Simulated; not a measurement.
**Molecular dynamics of YScSi$_{2}$O$_{7}$**

Input:

```yaml
accuracy: low
crystal:
  lattice:
    - [2.481668, 4.536856, 4.790466]
    - [2.481668, -4.536856, 4.790466]
    - [6.97816, 0.0, 0.0]
  atoms:
    - { symbol: "Y", position: [0.55126992, 0.61217751, 0.46072069] }
    - { symbol: Sc, position: [0.8303099, 0.00959334, 0.57291504] }
    - { symbol: Si, position: [0.49258565, 0.06825282, 1.05027061] }
    - { symbol: Si, position: [0.41355397, 0.02134369, 0.52073466] }
    - { symbol: O, position: [0.27472732, 0.6598878, 0.32377115] }
    - { symbol: O, position: [0.90672656, 0.1404683, 0.14629606] }
    - { symbol: O, position: [0.50263784, -0.02540327, 0.29301396] }
    - { symbol: O, position: [0.06101997, 0.50538717, 0.07380229] }
    - { symbol: O, position: [0.78903386, 0.39697967, 0.49932031] }
    - { symbol: O, position: [0.42503646, 0.31247691, 0.98465499] }
    - { symbol: O, position: [0.18148638, 0.05688911, 0.67867726] }
    - { symbol: "Y", position: [0.97580107, -0.08457016, 0.00993599] }
    - { symbol: Sc, position: [0.39115993, 0.57854158, 0.01795964] }
    - { symbol: Si, position: [1.02662395, 0.53084459, 0.48171103] }
    - { symbol: Si, position: [0.90804989, 0.42929264, -0.00354137] }
    - { symbol: O, position: [0.75706346, 0.01703752, 0.8541252] }
    - { symbol: O, position: [0.41395728, 0.75523573, 0.70987178] }
    - { symbol: O, position: [1.0728988, 0.45198787, 0.73205025] }
    - { symbol: O, position: [0.57627434, 0.15234131, 0.51266534] }
    - { symbol: O, position: [0.33819227, 0.98876768, 0.98569714] }
    - { symbol: O, position: [0.86705197, 0.73110417, 0.50971783] }
    - { symbol: O, position: [0.69611889, 0.52223155, -0.00600059] }
basis:
  ecutwfc: 420.0
kpoints:
  mp_grid: { grid: [2, 2, 2] }
hamiltonian:
  xc: pbe
scf:
  occupations: { method: fermi_dirac, width: 0.3 }
  lower_state_search: "off"
md:
  timestep: 1.5
  n_steps: 190
  ensemble: npt_langevin
  temperature: 2450.0
  initial_velocities: maxwell_boltzmann
  seed: 168719
  friction: 0.02
  pressure: 10.0
  fix_cell: []
```

Run as:

```bash
$ dft run input.yaml --threads 2 --pin off --max-ram 5120MiB --backend cpu --events-out ev --progress --plain --runs-dir out
```

It goes on from the last frame of an earlier run, with new velocities.

Output, in part (step lines):

```
md step     0: t =     0.00 fs  T =  2338.6 K  F+E_penalty+E_count = -22478.08377465 eV  E_kin = 6.650427 eV  conserved = -22453.70802185 eV  P_inst = -1.9959 GPa  V = 303.3218 Å³  selection 1  (10 SCF iters)
md step     1: t =     1.50 fs  T =  2413.4 K  F+E_penalty+E_count = -22478.11699375 eV  E_kin = 6.863050 eV  conserved = -22453.71313141 eV  P_inst = -2.4379 GPa  V = 303.2468 Å³  selection 1  (10 SCF iters)
md step     2: t =     3.00 fs  T =  2441.8 K  F+E_penalty+E_count = -22478.16024103 eV  E_kin = 6.943813 eV  conserved = -22453.70914888 eV  P_inst = -2.7510 GPa  V = 303.0373 Å³  selection 1  (10 SCF iters)
md step     3: t =     4.50 fs  T =  2370.3 K  F+E_penalty+E_count = -22478.17091875 eV  E_kin = 6.740346 eV  conserved = -22453.70183061 eV  P_inst = -3.0054 GPa  V = 302.7931 Å³  selection 1  (10 SCF iters)
md step     4: t =     6.00 fs  T =  2581.3 K  F+E_penalty+E_count = -22478.25702709 eV  E_kin = 7.340528 eV  conserved = -22453.70063118 eV  P_inst = -3.0698 GPa  V = 302.5787 Å³  selection 1  (10 SCF iters)
md step     5: t =     7.50 fs  T =  2687.7 K  F+E_penalty+E_count = -22478.42077680 eV  E_kin = 7.643120 eV  conserved = -22453.70296510 eV  P_inst = -3.3741 GPa  V = 302.3662 Å³  selection 1  (8 SCF iters)
md step     6: t =     9.00 fs  T =  2936.7 K  F+E_penalty+E_count = -22478.63040415 eV  E_kin = 8.351199 eV  conserved = -22453.70804402 eV  P_inst = -3.4641 GPa  V = 302.1086 Å³  selection 1  (8 SCF iters)
md step     7: t =    10.50 fs  T =  2961.7 K  F+E_penalty+E_count = -22478.87083683 eV  E_kin = 8.422271 eV  conserved = -22453.70727085 eV  P_inst = -3.6701 GPa  V = 301.7617 Å³  selection 1  (9 SCF iters)
[... lines left out ...]
```

The steps, from the saved trajectory:

```csv
time (fs),T (K),potential energy less start (eV),conserved less start (meV/atom),P (GPa),volume (Å³)
0,2339,0.000,0.00,-2.0,303.3
9,2937,-0.547,0.00,-3.5,302.1
18,3242,-1.579,0.05,-1.7,299.1
27,3022,-3.231,0.40,1.8,294.1
36,3276,-4.270,0.36,3.6,288.9
45,3109,-4.515,0.35,3.0,283.8
54,2741,-3.907,0.04,7.2,278.5
63,2895,-5.820,0.85,9.7,273.5
72,3100,-6.686,0.32,5.8,270.9
81,2055,-3.913,1.24,5.8,268.0
90,2839,-5.890,0.30,7.8,265.8
99,1995,-4.793,1.80,14.8,265.1
108,2283,-5.745,0.70,10.9,264.5
117,1851,-4.297,1.37,10.4,263.9
126,2311,-5.765,0.87,9.2,262.7
135,3018,-7.372,1.26,10.7,261.8
144,3202,-8.713,0.68,7.9,262.6
153,2157,-7.014,1.53,6.7,263.8
162,2707,-8.040,0.94,8.8,262.7
171,2433,-7.073,1.57,13.3,260.6
180,1886,-5.998,1.36,14.4,258.8
189,1761,-5.108,1.28,17.6,257.5
198,1671,-5.075,2.05,21.1,255.5
207,2218,-6.070,1.60,18.1,253.8
216,2638,-6.227,1.67,13.2,251.9
225,2641,-3.894,0.87,20.5,250.3
234,1846,-2.486,1.40,25.0,249.4
243,2492,-4.549,0.77,22.6,249.1
252,3016,-6.543,0.97,20.7,249.7
261,3174,-7.263,0.69,22.6,250.9
270,3018,-5.909,1.10,26.2,251.8
279,2749,-6.117,0.54,18.1,254.0
```

The run went to its last step. The conserved energy stayed within 2.1 meV per atom of its start (net change 1.3 meV per atom), so the integration is sound. A run of 0.28 ps of so small a system gives no equilibrium averages. Limits of this set-up: low accuracy level. The cell's volume went from 303 to 256 Å³.

Mean squared displacements from the first frame to the last, about the centre of mass, the cell's change included: Y 0.58 Å², Sc 0.34 Å², Si 0.08 Å², O 0.41 Å².

Last frame:

```xyz
22
Lattice="2.3621 4.3567 4.5334 2.3953 -4.2702 4.4343 6.6330 -0.0256 0.0289" Properties=species:S:1:pos:R:3
Y 5.758 0.480 4.822
Sc 5.580 3.715 4.452
Si 8.184 2.038 2.521
Si 4.634 1.955 2.016
O 4.244 -0.913 3.927
O 3.930 3.463 5.259
O 3.220 2.587 2.524
O 1.482 -2.099 3.371
O 6.569 2.281 5.842
O 7.619 0.586 3.338
O 4.466 0.506 1.367
Y 2.187 4.470 4.492
Sc 2.218 -0.113 4.438
Si 7.126 2.336 7.191
Si 3.304 2.212 6.396
O 7.576 3.378 3.340
O 7.472 -0.941 5.660
O 8.612 3.080 6.851
O 5.365 2.057 3.459
O 9.716 -2.394 5.594
O 6.920 0.869 7.854
O 3.592 0.983 5.287
```

Time of the run: 36 min on 2 threads of Arm Neoverse N1 (shared host), peak memory 1 GiB.
